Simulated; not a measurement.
# GaN: Mg on a Ga site, part 3 of 3

Aim: make a Mg on a Ga site in a supercell of 32 atoms of GaN, relax it, in the charges 0, -1, and find its formation energy, moment and surroundings.

DFT PBE, scalar-relativistic, plane waves, PAW. The steps go on from the part before.

## 9. Relaxing the defect, charge 0

input.yaml reads:

```yaml
crystal:
  lattice:
    - [-4.5484769946, -4.5484769946, 4.5484769946]
    - [4.5484769946, 4.5484769946, 4.5484769946]
    - [-4.5484769946, 4.5484769946, -4.5484769946]
  atoms:
    - { symbol: Mg, position: [0.251625161, 0.5008388802, 0.2347567114], spin: 0.2 }
    - { symbol: Ga, position: [0.5, 0.5, 0.0] }
    - { symbol: Ga, position: [0.25, 0.75, 0.0] }
    - { symbol: Ga, position: [0.75, 0.5, 0.75] }
    - { symbol: Ga, position: [0.5, 0.75, 0.75] }
    - { symbol: Ga, position: [0.25, 0.0, 0.75] }
    - { symbol: Ga, position: [0.0, 0.5, 0.5] }
    - { symbol: Ga, position: [0.75, 0.75, 0.5] }
    - { symbol: Ga, position: [0.5, 0.0, 0.5] }
    - { symbol: Ga, position: [0.25, 0.25, 0.5] }
    - { symbol: Ga, position: [0.0, 0.75, 0.25] }
    - { symbol: Ga, position: [0.75, 0.0, 0.25] }
    - { symbol: Ga, position: [0.5, 0.25, 0.25] }
    - { symbol: Ga, position: [0.0, 0.0, 0.0] }
    - { symbol: Ga, position: [0.75, 0.25, 0.0] }
    - { symbol: Ga, position: [0.0, 0.25, 0.75] }
    - { symbol: "N", position: [-0.0053563575, 0.2438844834, -0.0008267916], spin: 0.2 }
    - { symbol: "N", position: [0.25, 0.25, 0.75] }
    - { symbol: "N", position: [0.0, 0.5, 0.75] }
    - { symbol: "N", position: [0.5, 0.25, 0.5] }
    - { symbol: "N", position: [0.2510949663, 0.4948450096, 0.516184836], spin: 0.2 }
    - { symbol: "N", position: [0.0, 0.75, 0.5] }
    - { symbol: "N", position: [0.75, 0.25, 0.25] }
    - { symbol: "N", position: [0.4984794053, 0.4971046151, 0.2423859456], spin: 0.2 }
    - { symbol: "N", position: [0.234174731, 0.7491731347, 0.2271155775], spin: 0.2 }
    - { symbol: "N", position: [0.0, 0.0, 0.25] }
    - { symbol: "N", position: [0.75, 0.5, 0.0] }
    - { symbol: "N", position: [0.5, 0.75, 0.0] }
    - { symbol: "N", position: [0.25, 0.0, 0.0] }
    - { symbol: "N", position: [0.75, 0.75, 0.75] }
    - { symbol: "N", position: [0.5, 0.0, 0.75] }
    - { symbol: "N", position: [0.75, 0.0, 0.5] }
  host:
    lattice:
      - [0.0, 2.2742384973, 2.2742384973]
      - [2.2742384973, 0.0, 2.2742384973]
      - [2.2742384973, 2.2742384973, 0.0]
    atoms:
      - { symbol: Ga, position: [0.0, 0.0, 0.0] }
      - { symbol: "N", position: [0.25, 0.25, 0.25] }
basis:
  ecutwfc: 420
  xc_grid: 2
kpoints:
  mp_grid: { grid: [1, 1, 1], shift: [0.0, 0.0, 0.0] }
hamiltonian:
  xc: pbe
scf:
  occupations: { method: gaussian, width: 0.01 }
output:
  forces: true
  stress: false
  eigenvalues: true
  populations: true
  charged_corrections:
    defect_position: [0.25, 0.5, 0.25]
    epsilon: [[10.9987, 0.0, 0.0], [0.0, 10.9987, 0.0], [0.0, 0.0, 10.9987]]
magnetization:
  spin_polarized: true
relax:
  adjacent_minimum: "off"
  f_tol: 0.025
  max_steps: 45
```

Started as:

```bash
$ dft run input.yaml --threads 4 --pin off --max-ram 8192MiB --backend cpu --events-out ev --progress --plain --runs-dir out
```

The log of the run, cut to the lines that bear on the results:

```text
Warning: RAYON_NUM_THREADS=4 ignored (pool sized by the plan → 4); use --threads N
[...]
Pseudopotentials: kind: paw
Pseudopotential: Mg, paw, valence charge 10, recommended cutoff 420 eV (normal), Mg.paw
Pseudopotential: Ga, paw, valence charge 13, recommended cutoff 420 eV (normal), Ga.paw
Pseudopotential: N, paw, valence charge 5, recommended cutoff 420 eV (normal), N.paw
Functional definition: PBE
[...]
Crystal: 32 atoms, lattice volume = 376.407 Å³
[...]
relax step   8: F+E_penalty+E_count = -64824.15050607 eV  Δ(F+E_penalty+E_count) = -2.714e-5 eV  max|allowed force component| = 3.449e-3 eV/Å  Δτ_max = 0.0007 Å  (7 SCF iters, accepted)
SCF iter   1: F=—  HF=-64824.150504 eV  |F-HF|=—  |Δ(HF+E_count)|=         —  Δρ=8.26e-5 (↑3.08e-5 ↓8.26e-5)  dr2=1.73e-5  dr2_m=5.27e-6  M=1.000 μB ∫|m|=1.186 μB  β_m=0.30  ethr=5.92e-8  ⟨swp⟩=2.0  Hψ=706  notcnv=0  defer=34
spin=Collinear: Resta preconditioning applied to the charge; magnetization (m = ρ↑ − ρ↓) channel mixes plain (no charge-response kernel on spin).
```

## 10. More of the same log: Mg on a Ga site (a), charge +0, atoms relaxed at the host's cell

The log, continued, cut to the lines that bear on the results:

```text
SCF iter   2: F=—  HF=-64824.150512 eV  |F-HF|=—  |Δ(HF+E_count)|=   8.57e-6  Δρ=6.00e-5 (↑2.18e-5 ↓6.00e-5)  dr2=7.29e-6  dr2_m=3.07e-6  M=1.000 μB ∫|m|=1.186 μB  β_m=0.61  ethr=6.06e-9  ⟨swp⟩=1.0  Hψ=404  notcnv=0  defer=34
[...]
    19      N      5.7183     0.0522
    20      N      5.8670     0.1487
    21      N      5.7183     0.0522
    22      N      5.7183     0.0522
    23      N      5.9007     0.0750
    24      N      5.9007     0.0750
    25      N      5.7183     0.0522
    26      N      5.7163     0.0589
    27      N      5.7104     0.0801
    28      N      5.7163     0.0588
    29      N      5.7183     0.0523
    30      N      5.7183     0.0523
    31      N      5.7163     0.0589
  spilling = 0.002206 (of n_electrons = 285.000000)
```

It took 1.8 min on 4 threads of AMD EPYC (Zen 3), shared host; peak memory 0.78 GiB.

The steps of the relaxation:

| step | energy from step 1 (eV/cell) | largest force component (eV/Å) |
| --- | --- | --- |
| 1 | 0.0000 | 2.0185 |
| 2 | -0.3039 | 0.9367 |
| 3x | -0.2800 | 0.6603 |
| 4 | -0.4363 | 0.1145 |
| 5x | -0.4025 | 0.2569 |
| 6 | -0.4396 | 0.0165 |
| 7 | -0.4397 | 0.0096 |
| 8 | -0.4397 | 0.0034 |
| 9 | -0.4397 | 0.0008 |

Step 1 is the start. 2 steps were tried and not accepted (marked x).

The atom that moved most is N25, by 0.15 Å.

The cell's moment is 1.00 μB; within the atoms' spheres the largest parts sit on N21 (0.11), N28 (0.06), N19 (0.06), N18 (0.06), N17 (0.06), N24 (0.06).

## 11. Relaxing the defect, charge -1

The start is the relaxed geometry of the nearest charge, nudged a little.

input.yaml reads:

```yaml
crystal:
  lattice:
    - [-4.5484769946, -4.5484769946, 4.5484769946]
    - [4.5484769946, 4.5484769946, 4.5484769946]
    - [-4.5484769946, 4.5484769946, -4.5484769946]
  atoms:
    - { symbol: Mg, position: [0.2498591763, 0.4998012212, 0.2431496186] }
    - { symbol: Ga, position: [0.5012043001, 0.499564108, 0.0008565256] }
    - { symbol: Ga, position: [0.2493764825, 0.7513882149, 0.0008547191] }
    - { symbol: Ga, position: [0.7488113035, 0.4995624181, 0.7483361304] }
    - { symbol: Ga, position: [0.4982657995, 0.7484526651, 0.7485635517] }
    - { symbol: Ga, position: [0.2493767693, -0.0010025755, 0.7483378332] }
    - { symbol: Ga, position: [0.0004863663, 0.4995657306, 0.4996815125] }
    - { symbol: Ga, position: [0.7490871084, 0.7473909929, 0.496083064] }
    - { symbol: Ga, position: [0.4972069669, -0.0007338963, 0.496082762] }
    - { symbol: Ga, position: [0.2493821427, 0.2506692799, 0.4996837765] }
    - { symbol: Ga, position: [0.001551877, 0.7514416155, 0.2482595641] }
    - { symbol: Ga, position: [0.7499457721, 0.0001249243, 0.2488977659] }
    - { symbol: Ga, position: [0.5012632094, 0.2517289, 0.2482574595] }
    - { symbol: Ga, position: [-0.0025083169, -0.0001584804, -0.0036297235] }
    - { symbol: Ga, position: [0.7496606477, 0.2476783698, -0.0036259035] }
    - { symbol: Ga, position: [-0.002442918, 0.2477395452, 0.7490305094] }
    - { symbol: "N", position: [-0.011943572, 0.2380115161, -0.0100831458] }
    - { symbol: "N", position: [0.2493762038, 0.2492456982, 0.7511826944] }
    - { symbol: "N", position: [-0.0009421369, 0.4995586005, 0.7511809821] }
    - { symbol: "N", position: [0.4999549325, 0.251429269, 0.5000059227] }
    - { symbol: "N", position: [0.2496995215, 0.4980097522, 0.5161160888] }
    - { symbol: "N", position: [0.0012480068, 0.7501364116, 0.5000051485] }
    - { symbol: "N", position: [0.750675653, 0.248979301, 0.2494262942] }
    - { symbol: "N", position: [0.5086176321, 0.4986851061, 0.2475926727] }
    - { symbol: "N", position: [0.2446293724, 0.7589989067, 0.2430154553] }
    - { symbol: "N", position: [-0.0011977518, 0.0008537617, 0.2494272874] }
    - { symbol: "N", position: [0.7504825261, 0.4995609005, -0.0009415982] }
    - { symbol: "N", position: [0.4996857734, 0.7498701737, 0.0014933476] }
    - { symbol: "N", position: [0.2493755491, 0.0006616967, -0.0009394697] }
    - { symbol: "N", position: [0.7480676441, 0.7476788354, 0.748123371] }
    - { symbol: "N", position: [0.4974972094, -0.0017430209, 0.7481296283] }
    - { symbol: "N", position: [0.7482700274, -0.0015499819, 0.4979473178] }
  host:
    lattice:
      - [0.0, 2.2742384973, 2.2742384973]
      - [2.2742384973, 0.0, 2.2742384973]
      - [2.2742384973, 2.2742384973, 0.0]
    atoms:
      - { symbol: Ga, position: [0.0, 0.0, 0.0] }
      - { symbol: "N", position: [0.25, 0.25, 0.25] }
total_charge: -1
basis:
  ecutwfc: 420
  xc_grid: 2
kpoints:
  mp_grid: { grid: [1, 1, 1], shift: [0.0, 0.0, 0.0] }
hamiltonian:
  xc: pbe
scf:
  occupations: { method: gaussian, width: 0.01 }
output:
  forces: true
  stress: false
  eigenvalues: true
  charged_corrections:
    defect_position: [0.25, 0.5, 0.25]
    epsilon: [[10.9987, 0.0, 0.0], [0.0, 10.9987, 0.0], [0.0, 0.0, 10.9987]]
relax:
  adjacent_minimum: "off"
  f_tol: 0.025
  max_steps: 45
```

Started as:

```bash
$ dft run input.yaml --threads 4 --pin off --max-ram 8192MiB --backend cpu --events-out ev --progress --plain --runs-dir out
```

The log of the run, cut to the lines that bear on the results:

```text
Warning: RAYON_NUM_THREADS=4 ignored (pool sized by the plan → 4); use --threads N
[...]
[... 5 set-up lines as earlier in the session ...]
[...]
Crystal: 32 atoms, lattice volume = 376.407 Å³
[...]
relax step   3: F+E_penalty+E_count = -64814.89768820 eV  Δ(F+E_penalty+E_count) = -2.221e-2 eV  max|allowed force component| = 5.139e-3 eV/Å  Δτ_max = 0.0279 Å  (5 SCF iters, dr2 threshold 7.84e-6 eV, accepted)
[...]
relax step   4: F+E_penalty+E_count = -64814.89768969 eV  Δ(F+E_penalty+E_count) = -1.485e-6 eV  max|allowed force component| = 5.235e-3 eV/Å  Δτ_max = 0.0000 Å  (4 SCF iters, accepted)
SCF converged after 4 iterations
Free energy (F): -64814.897690 eV
[...]
E sigma→0 (E₀):  -64814.897690 eV
Fermi energy:    10.027074 eV
[...]
```

## 12. The output, continued: Mg on a Ga site (a), charge -1, atoms relaxed at the host's cell

Output, continued, cut to the lines that bear on the results:

```text
[...]
--- Forces (eV/Å), atoms counted from 1 ---
  atom   1  Mg     0.00136550    -0.00216603     0.00078457
  atom   2  Ga    -0.00066968     0.00348891    -0.00357333
  atom   3  Ga    -0.00210922     0.00075184    -0.00311253
  atom   4  Ga    -0.00148320     0.00103683    -0.00347001
  atom   5  Ga     0.00095691    -0.00174856    -0.00142951
  atom   6  Ga    -0.00131758     0.00007578    -0.00248988
[...]
    - { symbol: N, position: [0.49975489282662416, 0.7499937902437209, 0.0005965179975934015] }
    - { symbol: N, position: [0.2491899122060432, 0.0006901561661541156, -0.001793589463214812] }
    - { symbol: N, position: [0.747941039724634, 0.7475913846935571, 0.747534868427705] }
    - { symbol: N, position: [0.49734152164698464, -0.0018553645920320466, 0.7475076045548618] }
    - { symbol: N, position: [0.7479151873739724, -0.001845407340852881, 0.49695774304819] }
```

It took 22 s on 4 threads of AMD EPYC (Zen 3), shared host; peak memory 0.59 GiB.

Step by step:

```csv
step,energy from step 1 (eV/cell),largest force component (eV/Å)
1,0.0000,0.8186
2,-0.0660,0.3541
3,-0.0882,0.0051
4,-0.0882,0.0052
```

Step 1 is the start. Step 4 solves the same geometry again.

The atom that moved most is N21, by 0.07 Å.

## 13. Putting the energies together

| charge | E(defect cell) - E(host) (eV) | image and alignment correction (eV) | over the neutral state, Fermi level at the valence top (eV) | formation energy (eV) | moment over the host's (μB) | largest move (Å) | neighbours |
| --- | --- | --- | --- | --- | --- | --- | --- |
| 0 | 1859.996 | 0.000 | 0.000 | 0.78 | 1.00 | 0.10 | 3 N at 2.04 Å, 1 N at 2.08 Å |
| -1 | 1869.249 | 0.436 | 0.451 | 1.23 | 0.00 | 0.07 | 4 N at 2.04 Å |

Atoms are taken from and returned to the elements' standard states: Ga -3783.020 eV, Mg -1923.801 eV an atom at this level. Charged cells are corrected for image charges with the static dielectric tensor and aligned with the host's potential at far atoms (dft place-levels); the valence top of the host lies at 9.238 eV on the runs' scale, and no band-filling term is added.

```csv
Fermi level (eV),charge 0,charge -1
0.00,0.78,1.23
0.39,0.78,0.84
0.77,0.78,0.46
1.16,0.78,0.07
1.54,0.78,-0.31
```

## 14. Summary of results

The summary covers parts 1 to 3. Changes of volume or cell count from the first structure of part 1.

| quantity | value |
| --- | --- |
| relaxed cell (conventional) | a = 4.548 Å, b = 4.548 Å, c = 4.548 Å, α = 90.00°, β = 90.00°, γ = 90.00° |
| space group (0.01 Å) | F-43m (No. 216) |
| volume | 11.76 Å³/atom |
| formation energy (elements from runs with the same settings, not shown) | -0.44 eV/atom |
| host gap | 1.54 eV |
| formation energy, neutral (Γ alone, not converged) | 0.78 eV |
| moment, neutral (Γ alone) | 1.00 μB |
| nearest atoms after relaxation, one image of each, neutral | 3 N at 2.04 Å, 1 N at 2.08 Å |
| level (0/-1) above the valence top | 0.45 eV |
| step 4, run with n_extra_bands 16 (against step 3) | 0.0 meV/atom |

**Reading.** Relaxation raised the volume by 2.8 %. The zone centre alone is far too coarse a mesh for this cell, so these numbers show that error and are not the defect's properties. The neutral defect changes the cell's moment by 1.00 μB. Among the charges computed the stable one is 0 at the valence top, changing to -1 at 0.45 eV, in a gap of 1.54 eV. The alignment term, up to 0.17 eV here, is marked as doubtful by the program in a cell of this size. Levels are placed in the host's Kohn-Sham gap, which is usually too small at this level and squeezes them. With 32 host sites the defect feels its images, so energies are good to tenths of an eV at best. Other minima may exist.
